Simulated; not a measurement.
# W3N4: field gradients as cell or settings change

Aim: follow the field gradients at the nuclei of W3N4 through further changes. The cell is a COD entry. Its positions were relaxed in an earlier run. Planned: z stretched by -2 %, ions relaxed; z stretched by -1 %, ions relaxed; z stretched by +1 %, ions relaxed; z stretched by +2 %, ions relaxed.

Program: an electronic-structure code. Level of theory: DFT, PBE, plane-wave PAW, default files, scalar-relativistic. These are calculated values, not measurements.

1 further run of the same task is left out (it didn't finish).

## 1. Starting point

It takes space group Pm-3m (No. 221, cubic). Conventional cell: a = 4.122 Å, b = 4.122 Å, c = 4.122 Å, α = 90.00°, β = 90.00°, γ = 90.00°. Around W (site symmetry 4/mmm) lie 6 N at 2.06 Å. Around N (site symmetry m-3m) lie 6 W at 2.06 Å. N (site symmetry 4/mmm) has 4 W at 2.06 Å as nearest neighbours.

Coordinates:

```xyz
7
Lattice="4.1220 0.0000 0.0000 0.0000 4.1220 0.0000 0.0000 0.0000 4.1220" Properties=species:S:1:pos:R:3 pbc="T T T"
W     2.0610    2.0610    0.0000
W     0.0000    2.0610    2.0610
W     2.0610    0.0000    2.0610
N     2.0610    2.0610    2.0610
N     2.0610    0.0000    0.0000
N     0.0000    2.0610    0.0000
N     0.0000    0.0000    2.0610
```

The earlier run gave: no gap over 0.1 eV on the mesh, largest force 0.000 eV/Å, pressure 27.1 GPa.

The printed gradients, by site:

| site | atoms | first shell | V_zz (10²¹ V/m²) | η | C_Q (MHz) |
| --- | --- | --- | --- | --- | --- |
| W | 1, 2, 3 | 6 N at 2.06 Å | 14.02 | 0.00 | – |
| N4 | 4 | 6 W at 2.06 Å | 0.00 | – | 0 (¹⁴N) |
| N5 | 5, 6, 7 | 4 W at 2.06 Å | -0.054 | 0.00 | -0.027 (¹⁴N) |

V_zz is the principal component of the electric field gradient with the largest magnitude, η = (V_xx − V_yy)/V_zz and C_Q = eQV_zz/h. Nuclear quadrupole moments: year-2017 set (Pyykkö). A dash under C_Q marks elements without a common quadrupolar isotope.

## 2. Z stretched by -2 %, ions relaxed

Input file input.yaml:

```yaml
crystal:
  lattice:
    - [4.122, 0.0, 0.0]
    - [0.0, 4.122, 0.0]
    - [0.0, 0.0, 4.03956]
  atoms:
    - { symbol: W, position: [0.5, 0.5, 0.0], spin: 2.0 }
    - { symbol: W, position: [0.0, 0.5, 0.5], spin: 2.0 }
    - { symbol: W, position: [0.5, 0.0, 0.5], spin: 2.0 }
    - { symbol: "N", position: [0.5, 0.5, 0.5] }
    - { symbol: "N", position: [0.5, 0.0, 0.0] }
    - { symbol: "N", position: [0.0, 0.5, 0.0] }
    - { symbol: "N", position: [0.0, 0.0, 0.5] }
magnetization:
  spin_polarized: true
kpoints:
  mp_grid: { grid: [11, 11, 11] }
scf:
  occupations: { method: fermi_dirac, width: 0.05 }
hamiltonian:
  xc: pbe
  pseudopotentials: { kind: paw }
output:
  forces: true
  stress: true
  populations: true
  efg:
    quadrupole_moments_barn: { "N": 0.02044 }
    contact_densities: true
relax:
  f_tol: 0.02
  max_steps: 60
```

Started as:

```
$ dft run input.yaml --threads 1 --pin off --max-ram 3072MiB --backend cpu --events-out ev --progress --plain --runs-dir out
```

The log of the run:

```text
Warning: output.stress: scf.convergence.dr2_threshold = 1e-7 eV (the SCF's general default) is looser than the 7e-10 eV advised for a printed stress (1e-10 eV for each atom of the cell: 7). What an SCF threshold leaves in a stress goes as its square root, and in the free energy as the threshold itself, and one threshold admits the most on a small cell: of the crystals measured, under no hybrid functional and no lock of the moments, on runs that ended without the residual-converged pass, on stresses that held no estimate of that error, the worst erred by over 100 MPa in a component at 1e-7 eV an atom and by under 5 at 1e-10. Every solve of this run answers to scf.convergence.dr2_threshold, and the tensor of one is reported: a single SCF on the reported geometry and on this run's grids (its basis.xc_grid and basis.ecutrho_ratio typed), with scf.convergence.dr2_threshold at 7e-10 eV or tighter, prints it and tightens no other solve. Else set scf.convergence.dr2_threshold to 7e-10 eV or tighter. The threshold is an SCF's pass mark: one that does not reach it within its budget of iterations ends unconverged, or closes short of it on a stop that the run arms, and scf.convergence.dr2_threshold's page says what that costs each kind of run
Warning: RAYON_NUM_THREADS=1 ignored (pool sized by the plan → 1); use --threads N
W: output.efg is read without spin–orbit coupling, which moves field gradients at and beside such atoms by some per cent and up to a factor of two; PAW files take it under magnetization.noncollinear and magnetization.spin_orbit
Engine: dft, x86_64-unknown-linux-gnu
Pseudopotentials: kind: paw
Pseudopotential: W, paw, valence charge 14, recommended cutoff 420 eV (normal), W.paw
Pseudopotential: N, paw, valence charge 5, recommended cutoff 420 eV (normal), N.paw
Functional definition: PBE
  parameter kappa = 0.804
  parameter beta = 0.06672455060314922
  exchange = pbe_x(kappa = kappa, mu = beta*pi^2/3)
  correlation = pbe_c(beta = beta)
Crystal: 7 atoms, lattice volume = 68.636 Å³
Basis set: ecut = 420 eV, 1341 PW (Γ), exchange–correlation on 60×60×60 points (8 copies of the dense FFT grid, shifted against one another)
Bands: 41, of which v1, the nominal top of the filled ones, is band 31 counted from 1 (30 counted from 0)
Symmetry: 16 space group operations
Space group: P4/mmm (ITA 123), of the structure as read, at distance tolerance 4.1e-5 Å
Magnetic group: BNS 123.339 (UNI 999), of the structure as read, at distance tolerance 4.1e-5 Å
k-points: 126 of 1331
Non-local potential: W, projectors of the file, l = 0: 3, l = 1: 2, l = 2: 2, l = 3: 1
Non-local potential: N, projectors of the file, l = 0: 2, l = 1: 2, l = 2: 1
PAW form: soft (Blöchl's): semilocal exchange-correlation on the pseudo side does not see the compensation charge
PAW one-centre angular grid: W, 590 points (default); XC on 64 Gauss nodes
PAW one-centre angular grid: N, 110 points (default); XC on 64 Gauss nodes
Initial density: superposition of atomic densities (chi_scale 0.1, normalization cell, long waves kept (reshape's long-wave potential 0.00 eV rms))
Starting moments: Σ|m| = 6 μB on 3 of 7 sites
Initial wavefunctions: pseudopotential atomic-orbital guess
Functional: x = pbe(κ = 0.804, μ = 0.2195149727645171), c = pbe(β = 0.06672455060314922)
SCF iter   1: F=—  HF=-32693.250816 eV  |F-HF|=—  |Δ(HF+E_count)|=         —  Δρ=9.41e-2 (↑9.41e-2 ↓8.22e-2)  dr2=2.07e1  dr2_m=7.88e-1  M=2.410 μB ∫|m|=2.763 μB  β_m=0.30  ethr=3.10e-3  ⟨swp⟩=6.4  Hψ=42690  notcnv=0
Mixer restart at iter 1: flushing history
preconditioner: auto → Kerker (q_TF=auto, 2.682 Å⁻¹)  [metal: Δε(μ)=0.006 eV  Ē_g=11.986 eV  σ=0.050 eV  W_gap=0.03  n_scr=26 (ndim 8)  ℏωp=27.6 eV  f_vac=0.000  D(μ)=3.19/eV (n_scr^D=26)]
spin=Collinear: Kerker preconditioning applied to the charge; magnetization (m = ρ↑ − ρ↓) channel mixes plain (no charge-response kernel on spin).
SCF iter   2: F=—  HF=-32689.835244 eV  |F-HF|=—  |Δ(HF+E_count)|=    3.42e0  Δρ=5.72e-2 (↑5.72e-2 ↓4.62e-2)  dr2=6.10e0  dr2_m=5.04e-1  M=1.966 μB ∫|m|=2.402 μB  β_m=0.48  ethr=3.10e-3  ⟨swp⟩=2.9  Hψ=20216  notcnv=0  defer=405
SCF iter   3: F=—  HF=-32689.167949 eV  |F-HF|=—  |Δ(HF+E_count)|=   6.67e-1  Δρ=2.02e-2 (↑2.02e-2 ↓1.93e-2)  dr2=1.94e-1  dr2_m=1.32e-1  M=1.171 μB ∫|m|=1.617 μB  β_m=0.74  ethr=3.10e-3  ⟨swp⟩=3.1  Hψ=20961  notcnv=0  defer=415
SCF iter   4: F=—  HF=-32690.119660 eV  |F-HF|=—  |Δ(HF+E_count)|=         —  Δρ=1.19e-2 (↑1.08e-2 ↓1.19e-2)  dr2=2.52e-2  dr2_m=7.74e-2  M=0.175 μB ∫|m|=0.380 μB  β_m=0.74  ethr=3.13e-4  ⟨swp⟩=2.7  Hψ=19626  notcnv=0  defer=482
Mixer restart at iter 4: flushing history
SCF iter   5: F=—  HF=-32690.113905 eV  |F-HF|=—  |Δ(HF+E_count)|=   5.76e-3  Δρ=5.10e-3 (↑5.10e-3 ↓4.88e-3)  dr2=9.63e-3  dr2_m=1.46e-2  M=0.080 μB ∫|m|=0.193 μB  β_m=0.87  ethr=4.07e-5  ⟨swp⟩=2.3  Hψ=17615  notcnv=0  defer=484
SCF iter   6: F=—  HF=-32690.116653 eV  |F-HF|=—  |Δ(HF+E_count)|=   2.75e-3  Δρ=1.37e-3 (↑7.98e-4 ↓1.37e-3)  dr2=3.88e-3  dr2_m=2.82e-4  M=0.008 μB ∫|m|=0.032 μB  β_m=0.86  ethr=1.55e-5  ⟨swp⟩=2.2  Hψ=19268  notcnv=0  defer=485
SCF iter   7: F=—  HF=-32690.116898 eV  |F-HF|=—  |Δ(HF+E_count)|=   2.45e-4  Δρ=5.29e-4 (↑5.29e-4 ↓3.93e-4)  dr2=8.49e-4  dr2_m=2.89e-5  M=-0.000 μB ∫|m|=0.008 μB  β_m=0.93  ethr=6.26e-6  ⟨swp⟩=2.0  Hψ=13783  notcnv=0  defer=484
SCF iter   8: F=—  HF=-32690.117195 eV  |F-HF|=—  |Δ(HF+E_count)|=   2.97e-4  Δρ=2.39e-4 (↑2.10e-4 ↓2.39e-4)  dr2=1.77e-4  dr2_m=4.38e-6  M=-0.001 μB ∫|m|=0.004 μB  β_m=0.92  ethr=1.37e-6  ⟨swp⟩=2.0  Hψ=14873  notcnv=0  defer=485
SCF iter   9: F=—  HF=-32690.117247 eV  |F-HF|=—  |Δ(HF+E_count)|=   5.19e-5  Δρ=1.08e-4 (↑1.08e-4 ↓8.35e-5)  dr2=1.68e-5  dr2_m=3.62e-6  M=-0.001 μB ∫|m|=0.004 μB  β_m=0.96  ethr=2.85e-7  ⟨swp⟩=2.0  Hψ=14857  notcnv=0  defer=485
SCF iter  10: F=—  HF=-32690.118870 eV  |F-HF|=—  |Δ(HF+E_count)|=   1.62e-3  Δρ=4.27e-5 (↑3.11e-5 ↓4.27e-5)  dr2=3.92e-6  dr2_m=1.95e-7  M=0.000 μB ∫|m|=0.001 μB  β_m=0.98  ethr=2.71e-8  ⟨swp⟩=3.1  Hψ=19977  notcnv=0  defer=485
SCF iter  11: F=—  HF=-32690.118870 eV  |F-HF|=—  |Δ(HF+E_count)|=   3.76e-8  Δρ=1.68e-5 (↑1.68e-5 ↓1.30e-5)  dr2=6.14e-7  dr2_m=2.35e-8  M=0.000 μB ∫|m|=0.000 μB  β_m=0.99  ethr=6.32e-9  ⟨swp⟩=2.0  Hψ=15053  notcnv=0  defer=485
SCF iter  12: F=—  HF=-32690.118870 eV  |F-HF|=—  |Δ(HF+E_count)|=   5.53e-8  Δρ=8.14e-6 (↑8.05e-6 ↓8.14e-6)  dr2=2.71e-7  dr2_m=1.64e-9  M=-0.000 μB ∫|m|=0.000 μB  β_m=0.90  ethr=9.90e-10  ⟨swp⟩=2.0  Hψ=15250  notcnv=0  defer=485
SCF iter  13: F=—  HF=-32690.118870 eV  |F-HF|=—  |Δ(HF+E_count)|=   1.25e-7  Δρ=5.54e-6 (↑5.54e-6 ↓5.54e-6)  dr2=1.61e-7  dr2_m=1.78e-10  M=-0.000 μB ∫|m|=0.000 μB  β_m=0.95  ethr=4.38e-10  ⟨swp⟩=2.3  Hψ=12847  notcnv=0  defer=485
SCF iter  14: F=—  HF=-32690.118870 eV  |F-HF|=—  |Δ(HF+E_count)|=  3.97e-10  Δρ=8.23e-7 (↑8.23e-7 ↓7.76e-7)  dr2=1.88e-9  dr2_m=3.88e-11  M=0.000 μB ∫|m|=0.000 μB  β_m=0.96  ethr=2.60e-10  ⟨swp⟩=2.0  Hψ=14165  notcnv=0  defer=485
SCF iter  15: F=-32690.118870 eV  HF=-32690.118870 eV  |F-HF|=7.28e-12  |Δ(HF+E_count)|=  6.44e-10  Δρ=2.38e-7 (↑1.79e-7 ↓2.38e-7)  dr2=1.02e-10  dr2_m=3.61e-12  M=0.000 μB ∫|m|=0.000 μB  ethr=3.03e-12  ⟨swp⟩=1.1  Hψ=28822  notcnv=0
WARN: the starting moments were not kept: the SCF closed with an absolute magnetisation of 3.1e-6 μB, where they sum to 6 μB in size (3 sites). That is at most 0.1 of that sum. Measured as dr2_m measures the in/out step, that magnetisation stands 9.8e-13 eV from none, at or under the dr2_threshold of 1.0e-7 eV: it is no larger than a step whose dr2_m would equal this threshold. The system may hold no moment; this SCF shows only that its start led to no more than that. To try another start: raise the starting moments (crystal.atoms[].spin, magnetization.per_species, magnetization.initial_magnetization, or on a non-collinear deck that types none of these the spinor_matrix: blocks that start its atoms; where the total moment is fixed, keep their sum and leave initial_magnetization as it is; typed ones take the place of any that the run laid by itself, positive ones on a crystal's lanthanoids without a Hubbard term where scf.initial_density.shell_occupations: [] is typed) or, if the notice of its spin-set hold's release reads "site moments contracting" or "site moments show no strong build", lengthen the hold (scf.mixing.spin_hold: { on: { confirm: 4 } }). Each may lead to a state that holds a moment. A second SCF, from the converged charge density, with the starting moments and any scf.initial_density.shell_occupations laid on it anew, would have followed, and was not run: the deck does not ask for one (magnetization.retry_lost_moments is false, the default). To let it run, set magnetization.retry_lost_moments: true and run the deck again, where that key's refused combinations let it; where memory then withholds it, that run's warning says so.
SCF 1 converged in 15 iterations: F = -32690.118870 eV  dr2 = 1.02e-10
relax step   1: F+E_penalty+E_count = -32690.11887036 eV  Δ(F+E_penalty+E_count) = +0.000e0 eV  max|allowed force component| = 4.192e-29 eV/Å  Δτ_max = 0.0000 Å  (15 SCF iters, accepted)
NSCF: frozen V_eff on 126 k-points
the search or the solves at the SCF's close seem to have found levels that the self-consistency loop had missed (the run counts 2). By its estimate they hold under 1e-12 electrons; where the run keeps them, the occupations were computed again with them
SCF converged after 15 iterations
Magnetization: 0.0000 μB (31.0000 up, 31.0000 down)
Absolute magnetization: 0.0000 μB (∫|ρ↑−ρ↓|, with the PAW one-centre terms)
Spin contamination: 0.0000 ħ² per cell (⟨S²⟩ above its minimum at these occupations)
Per-site moments (μB) at R_I (Å): [(5.900337351081928e-7, 0.83315925), (2.6673674852020706e-7, 0.83315925), (2.6673674836913344e-7, 0.83315925), (-4.721886517082057e-7, 0.83315925), (-6.603164106800682e-8, 0.83315925), (-6.603164103328822e-8, 0.83315925), (3.461426050813926e-8, 0.8501625)]
Free energy (F): -32690.118870 eV
Harris-Foulkes:  -32690.118870 eV  (|F-HF|=7.28e-12)
Internal energy: -32690.094386 eV  (E = F + TS)
E sigma→0 (E₀):  -32690.106628 eV
Entropy (-TS):   -0.024484 eV (-3.498 meV/atom)
Fermi energy:    20.877183 eV
--- Per-component energies (eV) ---
  E_band       = -185.339260
  E_kinetic    = 1904.638431
  E_local      = -2776.882493  (includes V_loc(G=0)·N_el)
  E_nonlocal   = 183.593655
  E_hartree    = 994.492674
  E_xc         = -1048.894396
  E_vxc        = -1032.327030  (∫ρ·V_xc dr)
  E_paw        = -26198.306509  (= ΣΔE_a)
  E_vpaw       = -453.347367  (= ΣTr[D̂ρ^β])
  E_aug_tail   = 0.000235  (compensation charges beyond the density's cutoff)
  E_ewald      = -5748.735983
  E_smearing   = -0.024484  (= −TS)
  E_closure    = -0.000000  (closes the sum)
  Σ components = -32690.118870   (vs F -32690.118870, Δ=0.00e0)
--- Forces (eV/Å), atoms counted from 1 ---
  atom   1  W      0.00000000     0.00000000     0.00000000
  atom   2  W      0.00000000     0.00000000     0.00000000
  atom   3  W     -0.00000000    -0.00000000     0.00000000
  atom   4  N      0.00000000     0.00000000     0.00000000
  atom   5  N     -0.00000000    -0.00000000     0.00000000
  atom   6  N      0.00000000    -0.00000000     0.00000000
  atom   7  N     -0.00000000    -0.00000000     0.00000000
  max |Σ_I F_I| component: 6.00e-29 eV/Å
--- Stress (GPa, compression-positive) ---
       30.594180       0.000000       0.000000
        0.000000      30.594180       0.000000
        0.000000       0.000000      50.531857
  P = ⅓ Tr σ = 37.2401 GPa (372.401 kbar)
--- PAW observables at the nuclei: V_zz in 10²¹ V/m², potentials from the cell's mean, atoms counted from 1 ---
  atom   1  W  V_zz =    +1.933063   η = 0.0000   by run symmetry: allowed
            electrostatic potential = -14816.613773 V   contact ρ = 8821997.755133 e/Å³   contact ρ_s (e/Å³): all electrons -0.000007, valence -0.000006
  atom   2  W  V_zz =   +19.945848   η = 0.7967   by run symmetry: allowed
            electrostatic potential = -14816.598573 V   contact ρ = 8822001.305751 e/Å³   contact ρ_s (e/Å³): all electrons -0.000003, valence +0.000001
  atom   3  W  V_zz =   +19.945848   η = 0.7967   by run symmetry: allowed
            electrostatic potential = -14816.598573 V   contact ρ = 8822001.305751 e/Å³   contact ρ_s (e/Å³): all electrons -0.000003, valence +0.000001
  atom   4  N  V_zz =    -0.771255   η = 0.0000   by run symmetry: allowed   C_q = -0.3812 MHz
            electrostatic potential = -528.416854 V   contact ρ = 1413.010649 e/Å³   contact ρ_s (e/Å³): all electrons -0.000005, valence -0.000005
  atom   5  N  V_zz =    -0.770152   η = 0.4945   by run symmetry: allowed   C_q = -0.3806 MHz
            electrostatic potential = -529.888336 V   contact ρ = 1414.830882 e/Å³   contact ρ_s (e/Å³): all electrons +0.000000, valence +0.000000
  atom   6  N  V_zz =    -0.770152   η = 0.4945   by run symmetry: allowed   C_q = -0.3806 MHz
            electrostatic potential = -529.888336 V   contact ρ = 1414.830882 e/Å³   contact ρ_s (e/Å³): all electrons +0.000000, valence +0.000000
  atom   7  N  V_zz =    -0.409102   η = 0.0000   by run symmetry: allowed   C_q = -0.2022 MHz
            electrostatic potential = -529.913469 V   contact ρ = 1414.821638 e/Å³   contact ρ_s (e/Å³): all electrons +0.000001, valence +0.000001
--- Band table (eV; the first three rows and the last of 252) ---
  k-point 0 ↑: bands = ["-54.7771", "-54.6782", "-54.6772", "-19.6136", "-19.5841", "-19.5841", "-18.9943", "-18.9624", "-18.9624", "-18.8205", "-18.8014", "-18.8014", "0.6509", "2.9998", "4.0570", "4.2712", "14.1098", "14.1098", "14.3514", "14.8889", "14.8889", "14.9448", "16.3735", "16.3735", "16.5242", "17.3671", "17.3671", "17.4422", "18.5937", "18.5937", "18.7174", "19.9799", "19.9799", "20.0518", "20.5378", "20.7469", "22.5235", "23.8536", "24.0467", "24.0467", "25.2313"]
  k-point 1 ↑: bands = ["-54.7752", "-54.6791", "-54.6782", "-19.6026", "-19.5753", "-19.5753", "-18.9967", "-18.9655", "-18.9655", "-18.8390", "-18.8077", "-18.8077", "0.7320", "3.0687", "4.1380", "4.2755", "14.0421", "14.0421", "14.0651", "14.7376", "14.7376", "14.9755", "16.0656", "16.6047", "16.6047", "16.9576", "17.4338", "17.4338", "18.2982", "18.2982", "18.4012", "19.9706", "20.3828", "20.3828", "20.5877", "21.3662", "22.7650", "23.8546", "23.9992", "23.9992", "25.3606"]
  k-point 2 ↑: bands = ["-54.7696", "-54.6847", "-54.6782", "-19.5700", "-19.5504", "-19.5504", "-19.0031", "-18.9759", "-18.9759", "-18.8916", "-18.8238", "-18.8238", "0.9595", "3.2606", "4.2884", "4.3669", "13.3216", "13.8645", "13.8645", "14.4855", "14.4855", "15.0353", "15.0614", "15.8833", "16.8685", "16.8685", "17.8264", "17.8264", "17.8464", "17.8464", "17.9828", "19.7530", "20.6791", "21.1536", "21.1536", "22.3902", "23.1673", "23.8220", "23.8220", "23.8572", "25.5470"]
  k-point 125 ↓: bands = ["-54.7160", "-54.7085", "-54.7074", "-20.0868", "-19.4350", "-19.4338", "-19.3582", "-18.9654", "-18.9390", "-18.6900", "-18.6897", "-18.6879", "3.9248", "5.9643", "6.0006", "6.0914", "9.4941", "9.5290", "9.5708", "11.6752", "12.5502", "12.5963", "12.6063", "12.7258", "12.8928", "12.9014", "17.5824", "18.0126", "21.9673", "22.0566", "22.2591", "22.5111", "22.7613", "22.8264", "23.5656", "23.8635", "23.9300", "26.8326", "27.1802", "27.2199", "27.2387"]
--- Relaxed structure (1 steps of the walk, 1 accepted, 0 SCFs on fresh bases) ---
  F+E_penalty+E_count = -32690.11887036 eV   max|allowed force component| = 4.192e-29 eV/Å
  atoms:
    - { symbol: W, position: [0.5, 0.5, 0.0] }
    - { symbol: W, position: [0.0, 0.5, 0.5] }
    - { symbol: W, position: [0.5, 0.0, 0.5] }
    - { symbol: N, position: [0.5, 0.5, 0.5] }
    - { symbol: N, position: [0.5, 0.0, 0.0] }
    - { symbol: N, position: [0.0, 0.5, 0.0] }
    - { symbol: N, position: [0.0, 0.0, 0.5] }
--- Löwdin populations: 7 sites ---
  site symbol       q [e]    m [muB]
     0      W     13.0228     0.0000
     1      W     13.0100     0.0000
     2      W     13.0100     0.0000
     3      N      5.6415    -0.0000
     4      N      5.6753    -0.0000
     5      N      5.6753    -0.0000
     6      N      5.6922     0.0000
  spilling = 0.004400 (of n_electrons = 62.000000)
```

It took 64 s on 1 thread of Intel Xeon Platinum 8488C (Sapphire Rapids), shared host; peak memory 0.92 GiB.

No atom moved: the forces were under the tolerance from the start.

The run ends with no gap over 0.1 eV on the mesh, largest force 0.000 eV/Å, pressure 37.2 GPa.

The printed gradients, by site:

```tsv
site	atoms	first shell	V_zz (10²¹ V/m²)	η	C_Q (MHz)
W1	1	6 N at 2.02–2.06 Å	1.93	0.00	–
W2	2, 3	6 N at 2.02–2.06 Å	19.95	0.80	–
N4	4	6 W at 2.02–2.06 Å	-0.77	0.00	-0.381 (¹⁴N)
N5	5, 6	4 W at 2.02–2.06 Å	-0.77	0.49	-0.381 (¹⁴N)
N7	7	4 W at 2.06 Å	-0.41	0.00	-0.202 (¹⁴N)
```

Direction of the V_zz axis (Cartesian unit vector):

```
site  atom     x     y     z
  W1     1  0.00  0.00  1.00
  W2     2  1.00  0.00  0.00
  N4     4  0.00  0.00  1.00
  N5     5  0.00  0.00  1.00
  N7     7  0.00  0.00  1.00
```

[end of part 1 of 4]
